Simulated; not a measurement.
Geometry optimisation, DFT PBEsol, scalar-relativistic, plane waves, PAW.

The input (input.yaml):

```yaml
crystal:
  lattice:
    - [6.626, 0.0, 0.0]
    - [0.0, 6.626, 0.0]
    - [0.0, 0.0, 5.986]
  atoms:
    - { symbol: Zr, position: [0.0, 0.5, 0.25] }
    - { symbol: Zr, position: [0.0, 0.0, 0.0] }
    - { symbol: Si, position: [0.5, 0.0, 0.25] }
    - { symbol: Si, position: [0.0, 0.0, 0.5] }
    - { symbol: O, position: [0.5, 0.3164, 0.8213] }
    - { symbol: O, position: [0.6836, 0.0, 0.0713] }
    - { symbol: O, position: [0.0, 0.1836, 0.3213] }
    - { symbol: O, position: [0.3164, 0.0, 0.0713] }
    - { symbol: O, position: [0.5, 0.1836, 0.4287] }
    - { symbol: O, position: [0.1836, 0.0, 0.6787] }
    - { symbol: O, position: [0.5, 0.8164, 0.4287] }
    - { symbol: O, position: [0.3164, 0.5, 0.1787] }
    - { symbol: Zr, position: [0.5, 0.0, 0.75] }
    - { symbol: Zr, position: [0.5, 0.5, 0.5] }
    - { symbol: Si, position: [0.0, 0.5, 0.75] }
    - { symbol: Si, position: [0.5, 0.5, 0.0] }
    - { symbol: O, position: [0.0, 0.8164, 0.3213] }
    - { symbol: O, position: [0.1836, 0.5, 0.5713] }
    - { symbol: O, position: [0.5, 0.6836, 0.8213] }
    - { symbol: O, position: [0.8164, 0.5, 0.5713] }
    - { symbol: O, position: [0.0, 0.6836, 0.9287] }
    - { symbol: O, position: [0.6836, 0.5, 0.1787] }
    - { symbol: O, position: [0.0, 0.3164, 0.9287] }
    - { symbol: O, position: [0.8164, 0.0, 0.6787] }
    - { symbol: Ti, position: [0.7306654, 0.2327138, 0.2390964] }
basis:
  ecutwfc: 420.0
kpoints:
  mp_grid: { grid: [2, 2, 2] }
hamiltonian:
  xc: pbesol
  pseudopotentials: { kind: paw, paw: { folder: soft_1 } }
scf:
  occupations: { method: fermi_dirac, width: 0.05 }
  lower_state_search: "off"
relax:
  f_tol: 0.08
  max_steps: 25
  adjacent_minimum: "off"
output:
  write_density: true
  write_potential: true
  elf: true
  volumetric_format: npy
```

Launched with:

```bash
$ dft run input.yaml --threads 2 --pin off --max-ram 5120MiB --backend cpu --events-out ev --progress --plain --runs-dir out
```

Q: Where does it end, and by what steps?

A: The run converged. The threshold is loose, so the end isn't yet a minimum. The force dipped under the threshold on the way, but the program's further checks kept it going. Limits of this set-up: coarse k mesh, PAW files made for another functional, a small cell, in which the defect meets its images. After 22 steps the energy has fallen by 2.475 eV; O7 moved furthest, 0.42 Å.

```csv
step,energy less start (eV),largest force component (eV/Å),accepted
0,0.0000,4.128,yes
1,-1.6914,2.142,yes
2,-2.2233,0.721,yes
3,-2.3409,0.592,yes
4,-2.4347,0.301,yes
5,-2.4535,0.095,yes
6,-2.4565,0.092,yes
7,-2.4592,0.085,yes
8,-2.4609,0.019,yes
9,-2.4611,0.008,yes
10,-2.4611,0.002,yes
11,-2.4611,0.003,yes
12,-2.4611,0.003,yes
13,-2.4611,0.004,yes
14,-2.4611,0.011,yes
15,-2.4599,0.109,no
16,-2.4613,0.024,yes
17,-2.4615,0.040,yes
18,-2.4620,0.063,yes
19,-2.4626,0.082,yes
20,-2.1226,1.366,no
21,-2.4622,0.248,no
22,-2.4746,0.064,yes
```

```xyz
25
Lattice="6.6260 0.0000 0.0000 0.0000 6.6260 0.0000 0.0000 0.0000 5.9860" Properties=species:S:1:pos:R:3
Zr 0.151 3.453 1.494
Zr -0.015 -0.040 -0.016
Si 3.125 -0.182 1.499
Si -0.070 0.165 2.984
O 3.379 2.070 4.932
O 4.466 -0.120 0.540
O 0.400 1.300 1.816
O 2.066 -0.218 0.301
O 3.206 1.155 2.471
O 1.160 0.186 4.092
O 3.077 5.368 2.674
O 2.202 3.354 1.043
Zr 3.245 -0.034 4.482
Zr 3.296 3.294 2.990
Si -0.050 3.242 4.487
Si 3.416 3.354 -0.024
O 0.026 5.514 1.956
O 1.234 3.273 3.490
O 3.451 4.527 4.852
O 5.431 3.070 3.303
O -0.001 4.514 5.500
O 4.596 3.617 1.111
O -0.269 2.102 5.660
O 5.355 -0.029 4.145
Ti 4.974 1.616 1.495
```

The run took 2.5 min on 2 threads of Arm Neoverse V2, on a shared host, peak memory 0.75 GiB.
